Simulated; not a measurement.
# LaReN3 (R-3c): melt, quench and glass, part 3 of 4

Aim: pack the atoms of LaReN3 (R-3c) at random at 1.15 times the crystal's volume, melt them at 3300 K, quench, and relax to a glass.

DFT PBEsol, scalar-relativistic, plane waves, PAW.

### 13 Relaxing the quenched cell, volume free

Input file input.yaml:

```yaml
crystal:
  lattice:
    - [5.9229582417, 0.0, 0.0]
    - [0.0, 5.9229582417, 0.0]
    - [0.0, 0.0, 5.9229582417]
  atoms:
    - { symbol: La, position: [0.5176442231, 0.2487553456, 0.3647529615] }
    - { symbol: La, position: [0.0783987521, 0.4500855301, 0.0018852951] }
    - { symbol: La, position: [0.0739052529, 0.9270101145, 0.6050442265] }
    - { symbol: "N", position: [0.3779576307, 0.7508728294, 0.1814346762] }
    - { symbol: "N", position: [0.6674116984, 0.439426331, 0.0020347985] }
    - { symbol: "N", position: [0.8545161501, 0.7979405266, 0.8876830376] }
    - { symbol: "N", position: [0.8285618366, 0.6224565935, 0.3992167316] }
    - { symbol: "N", position: [0.5439180748, 0.9192334957, 0.6116473474] }
    - { symbol: "N", position: [0.3424150477, 0.1413432659, 0.9032388476] }
    - { symbol: "N", position: [0.3427762375, 0.5415343211, 0.6826238181] }
    - { symbol: "N", position: [0.8403297864, 0.2955135027, 0.6666672791] }
    - { symbol: "N", position: [0.7984495077, 0.059704054, 0.1990993427] }
    - { symbol: Re, position: [0.6371579952, 0.6129713137, 0.6938497234] }
    - { symbol: Re, position: [0.6730052905, 0.7566746415, 0.1549269052] }
    - { symbol: Re, position: [0.6508488985, 0.1201004027, 0.8882080334] }
basis:
  ecutwfc: 420
kpoints:
  mp_grid: { grid: [1, 1, 1] }
hamiltonian:
  xc: pbesol
scf:
  occupations: { method: gaussian, width: 0.05 }
output:
  forces: true
  stress: true
  eigenvalues: true
relax:
  adjacent_minimum: "off"
  f_tol: 0.05
  max_steps: 45
  cell: { stress_tol: 0.3, fix: [shape] }
```

Launch:

```
$ dft run input.yaml --threads 8 --pin off --max-ram 14336MiB --backend cpu --events-out ev --progress --plain --runs-dir out
```

The log of the run, shortened:

```text
Warning: RAYON_NUM_THREADS=8 ignored (pool sized by the plan → 8); use --threads N
[...]
Pseudopotentials: kind: paw
Pseudopotential: La, paw, valence charge 11, recommended cutoff 420 eV (normal), La.paw
Pseudopotential: N, paw, valence charge 5, recommended cutoff 420 eV (normal), N.paw
Pseudopotential: Re, paw, valence charge 15, recommended cutoff 420 eV (normal), Re.paw
Functional definition: PBEsol
[...]
Crystal: 15 atoms, lattice volume = 207.786 Å³
[...]
relax step   2: F+E_penalty+E_count = -54108.30097132 eV  Δ(F+E_penalty+E_count) = -6.785e-1 eV  max|allowed force component| = 1.358e0 eV/Å  Δτ_max = 0.1979 Å  P = -1.090 GPa  Ω = 209.771 Å³  energy of the carried Pulay correction = -6.665e-3 eV  fix = [alpha, beta, gamma, b/a, c/a]  [...]
SCF iter  17: F=—  HF=-54108.490882 eV  |F-HF|=—  |Δ(HF+E_count)|=   1.92e-7  Δρ=3.19e-5  dr2=3.67e-6  ethr=4.74e-9  ⟨swp⟩=2.0  Hψ=96  notcnv=0  defer=10
```

### 14 The log goes on: the quenched cell relaxed, volume free

The log, continued:

```text
SCF iter  18: F=—  HF=-54108.490881 eV  |F-HF|=—  |Δ(HF+E_count)|=   2.45e-7  Δρ=2.42e-5  dr2=2.07e-6  ethr=2.98e-9  ⟨swp⟩=2.0  Hψ=96  notcnv=0  defer=10
SCF iter  19: F=-54108.490881 eV  HF=-54108.490881 eV  |F-HF|=7.65e-7  |Δ(HF+E_count)|=   1.55e-7  Δρ=1.59e-5  dr2=8.98e-7  ethr=1.22e-9  ⟨swp⟩=14.0  Hψ=467  notcnv=0
SCF 3 converged in 19 iterations: F = -54108.490881 eV  dr2 = 8.98e-7
relax step   3: F+E_penalty+E_count = -54108.49088055 eV  Δ(F+E_penalty+E_count) = -1.899e-1 eV  max|allowed force component| = 1.060e0 eV/Å  Δτ_max = 0.2000 Å  P = +0.106 GPa  Ω = 209.307 Å³  energy of the carried Pulay correction = -5.113e-3 eV  fix = [alpha, beta, gamma, b/a, c/a]  reactions: b/a -0.943, c/a +6.222 GPa; alpha -0.730, beta +0.575, gamma -1.487 GPa/rad  (19 SCF iters, dr2 threshold 1.50e-6 eV, accepted)
[... from here on, the SCF cycles and remarks between the steps are left out ...]
relax step   4: F+E_penalty+E_count = -54108.67057691 eV  Δ(F+E_penalty+E_count) = -1.797e-1 eV  max|allowed force component| = 4.750e-1 eV/Å  Δτ_max = 0.0931 Å  P = -0.086 GPa  Ω = 209.186 Å³  energy of the carried Pulay correction = -4.708e-3 eV  fix = [alpha, beta, gamma, b/a, c/a]  reactions: b/a -0.683, c/a +5.696 GPa; alpha -0.775, beta +0.437, gamma -1.977 GPa/rad  (16 SCF iters, dr2 threshold 1.50e-6 eV, accepted)
relax step   5: F+E_penalty+E_count = -54108.77440515 eV  Δ(F+E_penalty+E_count) = -1.038e-1 eV  max|allowed force component| = 7.868e-1 eV/Å  Δτ_max = 0.2000 Å  P = -0.508 GPa  Ω = 213.437 Å³  energy of the carried Pulay correction = -1.881e-2 eV  fix = [alpha, beta, gamma, b/a, c/a]  reactions: b/a -1.114, c/a +4.505 GPa; alpha -0.404, beta -0.208, gamma -1.969 GPa/rad  (16 SCF iters, dr2 threshold 1.50e-6 eV, accepted)
relax step   6: F+E_penalty+E_count = -54108.87229155 eV  Δ(F+E_penalty+E_count) = -9.789e-2 eV  max|allowed force component| = 7.710e-1 eV/Å  Δτ_max = 0.0595 Å  P = +0.127 GPa  Ω = 213.790 Å³  energy of the carried Pulay correction = -1.997e-2 eV  fix = [alpha, beta, gamma, b/a, c/a]  reactions: b/a -0.975, c/a +4.111 GPa; alpha +0.211, beta -0.012, gamma -1.490 GPa/rad  (16 SCF iters, dr2 threshold 1.50e-6 eV, accepted)
relax step   7: F+E_penalty+E_count = -54108.93142996 eV  Δ(F+E_penalty+E_count) = -5.914e-2 eV  max|allowed force component| = 3.541e-1 eV/Å  Δτ_max = 0.0877 Å  P = +0.087 GPa  Ω = 215.308 Å³  energy of the carried Pulay correction = -2.493e-2 eV  fix = [alpha, beta, gamma, b/a, c/a]  reactions: b/a -0.793, c/a +3.781 GPa; alpha +0.932, beta -0.088, gamma -1.277 GPa/rad  (16 SCF iters, dr2 threshold 1.50e-6 eV, accepted)
relax step   8: F+E_penalty+E_count = -54108.95375338 eV  Δ(F+E_penalty+E_count) = -2.232e-2 eV  max|allowed force component| = 2.420e-1 eV/Å  Δτ_max = 0.0463 Å  P = +0.203 GPa  Ω = 214.197 Å³  energy of the carried Pulay correction = -2.130e-2 eV  fix = [alpha, beta, gamma, b/a, c/a]  reactions: b/a -0.790, c/a +4.055 GPa; alpha +0.915, beta +0.106, gamma -1.415 GPa/rad  (14 SCF iters, dr2 threshold 1.50e-6 eV, accepted)
relax step   9: F+E_penalty+E_count = -54108.95810560 eV  Δ(F+E_penalty+E_count) = -4.352e-3 eV  max|allowed force component| = 3.402e-1 eV/Å  Δτ_max = 0.0459 Å  P = +0.289 GPa  Ω = 214.573 Å³  energy of the carried Pulay correction = -2.254e-2 eV  fix = [alpha, beta, gamma, b/a, c/a]  reactions: b/a -0.901, c/a +3.828 GPa; alpha +0.799, beta +0.276, gamma -1.367 GPa/rad  (15 SCF iters, dr2 threshold 1.50e-6 eV, accepted)
relax step  10: F+E_penalty+E_count = -54108.96876393 eV  Δ(F+E_penalty+E_count) = -1.066e-2 eV  max|allowed force component| = 1.143e-1 eV/Å  Δτ_max = 0.0203 Å  P = +0.160 GPa  Ω = 214.834 Å³  energy of the carried Pulay correction = -2.339e-2 eV  fix = [alpha, beta, gamma, b/a, c/a]  reactions: b/a -0.963, c/a +3.890 GPa; alpha +0.623, beta +0.027, gamma -1.573 GPa/rad  (12 SCF iters, dr2 threshold 1.50e-6 eV, accepted)
relax step  11: F+E_penalty+E_count = -54108.96964404 eV  Δ(F+E_penalty+E_count) = -8.801e-4 eV  max|allowed force component| = 2.070e-1 eV/Å  Δτ_max = 0.0559 Å  P = +0.056 GPa  Ω = 215.850 Å³  energy of the carried Pulay correction = -2.669e-2 eV  fix = [alpha, beta, gamma, b/a, c/a]  reactions: b/a -0.641, c/a +3.394 GPa; alpha +0.317, beta -0.035, gamma -2.014 GPa/rad  (15 SCF iters, dr2 threshold 8.16e-7 eV, accepted)
relax step  12: F+E_penalty+E_count = -54108.97419261 eV  Δ(F+E_penalty+E_count) = -4.549e-3 eV  max|allowed force component| = 8.867e-2 eV/Å  Δτ_max = 0.0242 Å  P = -0.110 GPa  Ω = 216.637 Å³  energy of the carried Pulay correction = -2.924e-2 eV  fix = [alpha, beta, gamma, b/a, c/a]  reactions: b/a -0.360, c/a +3.277 GPa; alpha +0.161, beta +0.142, gamma -2.006 GPa/rad  (13 SCF iters, dr2 threshold 1.50e-6 eV, accepted)
relax step  13: F+E_penalty+E_count = -54108.97515086 eV  Δ(F+E_penalty+E_count) = -9.583e-4 eV  max|allowed force component| = 4.294e-2 eV/Å  Δτ_max = 0.0205 Å  P = +0.015 GPa  Ω = 217.049 Å³  energy of the carried Pulay correction = -3.058e-2 eV  fix = [alpha, beta, gamma, b/a, c/a]  reactions: b/a -0.287, c/a +3.135 GPa; alpha +0.039, beta +0.258, gamma -1.924 GPa/rad  (14 SCF iters, dr2 threshold 4.91e-7 eV, accepted)
Basis set: ecut = 420 eV, 4169 PW (Γ), exchange–correlation on 90×90×90 points (8 copies of the dense FFT grid, shifted against one another)
Initial wavefunctions: pseudopotential atomic-orbital guess (no wavefunctions were taken with the density)
iter 1 solved again at ethr=4.61e-7 eV; its pass at ethr=3.10e-3 eV (dr2=5.67e-4 eV) is discarded
SCF iter   1: F=—  HF=-54109.014834 eV  |F-HF|=—  |Δ(HF+E_count)|=         —  Δρ=3.33e-4  dr2=4.49e-5  ethr=4.61e-7  ⟨swp⟩=5.0  Hψ=583  notcnv=0
preconditioner: auto → LDOS  [insulator: Δε(μ)=0.730 eV  Ē_g=10.279 eV  σ=0.050 eV  W_gap=0.50  n_scr=56 (ndim 8)  ℏωp=24.3 eV  f_vac=0.042  D(μ)=22.57/eV (n_scr^D=304)  ε∞_Penn≈6.6  β→1.0]
SCF iter   2: F=—  HF=-54109.014881 eV  |F-HF|=—  |Δ(HF+E_count)|=   4.72e-5  Δρ=1.47e-4  dr2=4.09e-5  ethr=3.65e-8  ⟨swp⟩=2.0  Hψ=138  notcnv=0
SCF iter   3: F=—  HF=-54109.014859 eV  |F-HF|=—  |Δ(HF+E_count)|=   2.21e-5  Δρ=5.70e-5  dr2=7.15e-6  ethr=3.32e-8  ⟨swp⟩=2.0  Hψ=114  notcnv=0
SCF iter   4: F=—  HF=-54109.014881 eV  |F-HF|=—  |Δ(HF+E_count)|=   2.18e-5  Δρ=1.56e-5  dr2=5.67e-7  ethr=5.82e-9  ⟨swp⟩=2.0  Hψ=113  notcnv=0
SCF iter   5: F=—  HF=-54109.014881 eV  |F-HF|=—  |Δ(HF+E_count)|=   6.29e-8  Δρ=7.96e-6  dr2=1.93e-7  ethr=4.61e-10  ⟨swp⟩=2.0  Hψ=138  notcnv=0
SCF iter   6: F=—  HF=-54109.014881 eV  |F-HF|=—  |Δ(HF+E_count)|=   6.95e-9  Δρ=6.80e-6  dr2=1.41e-7  ethr=1.57e-10  ⟨swp⟩=1.0  Hψ=77  notcnv=0
SCF iter   7: F=—  HF=-54109.014881 eV  |F-HF|=—  |Δ(HF+E_count)|=   8.48e-9  Δρ=5.18e-6  dr2=7.72e-8  ethr=1.14e-10  ⟨swp⟩=3.0  Hψ=115  notcnv=0
SCF iter   8: F=—  HF=-54109.014881 eV  |F-HF|=—  |Δ(HF+E_count)|=   9.09e-9  Δρ=3.01e-6  dr2=2.55e-8  ethr=6.27e-11  ⟨swp⟩=2.0  Hψ=114  notcnv=0
SCF iter   9: F=—  HF=-54109.014881 eV  |F-HF|=—  |Δ(HF+E_count)|=   3.06e-9  Δρ=1.63e-6  dr2=8.80e-9  ethr=2.07e-11  ⟨swp⟩=2.0  Hψ=106  notcnv=0
SCF iter  10: F=-54109.014881 eV  HF=-54109.014881 eV  |F-HF|=3.72e-9  |Δ(HF+E_count)|=  5.17e-10  Δρ=1.14e-6  dr2=4.39e-9  ethr=4.39e-12  ⟨swp⟩=11.0  Hψ=274  notcnv=0
SCF 14 converged in 10 iterations: F = -54109.014881 eV  dr2 = 4.39e-9
relax step  14: F+E_penalty+E_count = -54109.01488095 eV  Δ(F+E_penalty+E_count) = -3.973e-2 eV  max|allowed force component| = 4.421e-2 eV/Å  Δτ_max = 0.0000 Å  P = +0.240 GPa  Ω = 217.049 Å³  fix = [alpha, beta, gamma, b/a, c/a]  reactions: b/a -0.288, c/a +3.145 GPa; alpha +0.032, beta +0.258, gamma -1.923 GPa/rad  stress off target by 2.40e-1 GPa on what of the cell is left free  SCF on the basis re-selected at this cell (its energy is not comparable with the rows above)  (10 SCF iters)
basis re-selected at this cell: Δ(F+E_penalty+E_count) = -3.973e-2 eV, ΔP = +0.225 GPa vs the last step (what re-selecting the basis moved, of the pressure what is left beyond the Pulay correction that the steps carried, after the strain that the cell walked since its last selection, with what the two solves' SCF thresholds leave and, on support functions, any second-order correction that the steps lacked; it is no measure of the basis error at this ecutwfc). The dense FFT grid was sized anew with the basis: this SCF ran on 45×45×45 points, the steps before it on 40×40×40, so part of this shift can come from that change (see relax.cell in the input reference). This SCF's stress stands 2.40e-1 GPa from its target on what of the cell is left free (relax.cell.stress_tol is 3.00e-1 GPa) and its largest allowed force component is 4.42e-2 eV/Å (relax.f_tol is 5.00e-2 eV/Å): within both
SCF converged after 10 iterations
Free energy (F): -54109.014881 eV
Harris-Foulkes:  -54109.014881 eV  (|F-HF|=3.72e-9)
Internal energy: -54108.986671 eV  (E = F + TS)
E sigma→0 (E₀):  -54109.000776 eV
Entropy (-TS):   -0.028209 eV (-1.881 meV/atom)
Fermi energy:    12.744737 eV
--- Per-component energies (eV) ---
  E_band       = -652.114188
  E_kinetic    = 3368.228797
  E_local      = -8877.468080  (includes V_loc(G=0)·N_el)
  E_nonlocal   = 856.519569
  E_hartree    = 3418.560301
  E_xc         = -2153.095006
  E_vxc        = -2035.486660  (∫ρ·V_xc dr)
  E_paw        = -42678.860999  (= ΣΔE_a)
  E_vpaw       = -801.030932  (= ΣTr[D̂ρ^β])
  E_aug_tail   = 0.000602  (compensation charges beyond the density's cutoff)
  E_ewald      = -8044.333059
  E_core_change = 1.461202  (= ΣΔE_core)
  E_smearing   = -0.028209  (= −TS)
  E_closure    = 0.000000  (closes the sum)
  Σ components = -54109.014881   (vs F -54109.014881, Δ=0.00e0)
--- Forces (eV/Å), atoms counted from 1 ---
  atom   1  La     0.00322846    -0.01179931     0.00749510
  atom   2  La     0.01937054    -0.01854042     0.01205080
  atom   3  La     0.00367746    -0.00879741    -0.01057167
  atom   4  N      0.00110167     0.00224390     0.00461993
  atom   5  N     -0.01889619     0.02790951     0.00745662
  atom   6  N      0.01079000     0.00011547    -0.00334991
  atom   7  N     -0.03349204    -0.00739551    -0.01289359
  atom   8  N     -0.02410724    -0.01765951    -0.01127472
  atom   9  N     -0.01276390     0.02433998     0.02065225
  atom  10  N      0.03455172     0.00723439    -0.01676632
  atom  11  N      0.00014132    -0.01152456    -0.02562674
  atom  12  N     -0.00607687     0.01836737     0.00155759
  atom  13  Re    -0.02472795     0.03163991     0.00336932
  atom  14  Re     0.01809459    -0.04420680    -0.00343193
  atom  15  Re     0.02907469     0.00808094     0.02670883
  max |Σ_I F_I| component: 3.37e-5 eV/Å
--- Stress (GPa, compression-positive) ---
       -2.617176       1.923384      -0.258283
        1.923384      -0.047943      -0.032185
       -0.258283      -0.032185       3.385231
  P = ⅓ Tr σ = 0.2400 GPa (2.400 kbar)
--- Band table (eV) ---
  k-point 0: bands = ["-68.5578", "-68.5343", "-68.5005", "-30.7621", "-30.7090", "-30.6558", "-30.5497", "-30.5093", "-30.4227", "-30.3783", "-30.3617", "-30.2273", "-19.3226", "-19.1136", "-18.9363", "-4.8418", "-4.4294", "-4.0666", "-3.9604", "-3.7391", "-3.6325", "-3.2483", "-3.0395", "-2.8727", "-2.6236", "-1.5818", "-1.3932", "-1.0303", "-0.8656", "-0.6343", "-0.2289", "-0.0448", "0.6112", "5.3215", "5.9702", "6.0581", "6.4211", "6.6626", "6.9250", "7.0857", "7.4241", "7.6353", "7.6839", "7.9482", "8.3998", "8.5884", "8.9174", "9.0505", "9.3951", "9.4710", "9.7296", "9.8177", "10.0581", "10.3636", "10.4913", "10.7254", "10.7683", "10.9861", "11.3003", "11.4175", "12.1171", "12.7447", "13.4745", "13.8917", "14.2569", "14.4071", "14.5919", "14.7258", "14.9445", "15.0399", "15.2126", "15.3474", "15.4425", "15.5039", "15.5133", "15.6599", "15.6938"]
--- Relaxed structure (13 steps of the walk, 13 accepted, 1 SCFs on fresh bases) ---
  F+E_penalty+E_count = -54109.01488095 eV   max|allowed force component| = 4.421e-2 eV/Å   (the final SCF, on the basis selected at the relaxed cell)
  cell:  # Å, volume = 217.0491 Å³
    - [6.00969793602388, -9.128322718046822e-113, 3.0161503325316687e-112]
    - [-9.128322718046822e-113, 6.00969793602388, 1.1601137766797978e-113]
    - [3.0161503325316687e-112, 1.1601137766797978e-113, 6.00969793602388]
  atoms:
    - { symbol: La, position: [0.5030895251614405, 0.2683811450386367, 0.33735115401590315] }
    - { symbol: La, position: [0.09107927958599957, 0.46327128413093366, -0.023168039073651316] }
    - { symbol: La, position: [0.15591807286406636, 0.9465127044092896, 0.6550902070960246] }
    - { symbol: N, position: [0.36124373200384974, 0.7318591059244606, 0.17152797293116653] }
    - { symbol: N, position: [0.6837843883191148, 0.43699455332248904, -0.00926551132225904] }
    - { symbol: N, position: [0.8479935105591181, 0.8155850846716214, 0.8691435727259588] }
    - { symbol: N, position: [0.7712865177023048, 0.6432317808240173, 0.4101164206878184] }
    - { symbol: N, position: [0.5407885527705397, 0.9254721528858738, 0.6394128058915802] }
    - { symbol: N, position: [0.34813931376119717, 0.16486830022185128, 0.950802281907299] }
    - { symbol: N, position: [0.3459964864189884, 0.5373826644663828, 0.6687130742368821] }
    - { symbol: N, position: [0.8674814019120449, 0.2610762452164453, 0.6756725487871253] }
    - { symbol: N, position: [0.7544746486976189, 0.04913120293974067, 0.19256447719811304] }
    - { symbol: Re, position: [0.6412063517119251, 0.5886125964272128, 0.6939393702070175] }
    - { symbol: Re, position: [0.6528838516467956, 0.7404324173258269, 0.14272907986476663] }
    - { symbol: Re, position: [0.6619307490849967, 0.11081103019521744, 0.8676836087462548] }
```

It took 15 s on 8 threads of Arm Neoverse V1, shared host; peak memory 0.45 GiB.

The steps of the relaxation:

```tsv
step	energy from step 1 (eV/cell)	largest force component (eV/Å)	pressure (GPa)	volume (Å³)
1	0.0000	2.0020	2.70	207.79
2	-0.6785	1.3580	-1.09	209.77
3	-0.8685	1.0595	0.11	209.31
4	-1.0482	0.4750	-0.09	209.19
5	-1.1520	0.7868	-0.51	213.44
6	-1.2499	0.7710	0.13	213.79
7	-1.3090	0.3541	0.09	215.31
8	-1.3313	0.2420	0.20	214.20
9	-1.3357	0.3402	0.29	214.57
10	-1.3463	0.1143	0.16	214.83
11	-1.3472	0.2070	0.06	215.85
12	-1.3518	0.0887	-0.11	216.64
13	-1.3527	0.0429	0.01	217.05
14	-1.3925	0.0442	0.24	217.05
```

Step 1 is the start. Step 14 repeats the geometry before on a plane-wave basis chosen anew for that cell, so the energy can jump there without any move; the table keeps such jumps.

| input's cell | before | after | change |
| --- | --- | --- | --- |
| a (Å) | 5.923 | 6.010 | +1.5 % |
| b (Å) | 5.923 | 6.010 | +1.5 % |
| c (Å) | 5.923 | 6.010 | +1.5 % |
| volume (Å³/atom) | 13.85 | 14.47 | +4.5 % |

The atom that moved most is La3, by 0.59 Å, apart from the change of the cell.

(Continued in part 4 of 4.)
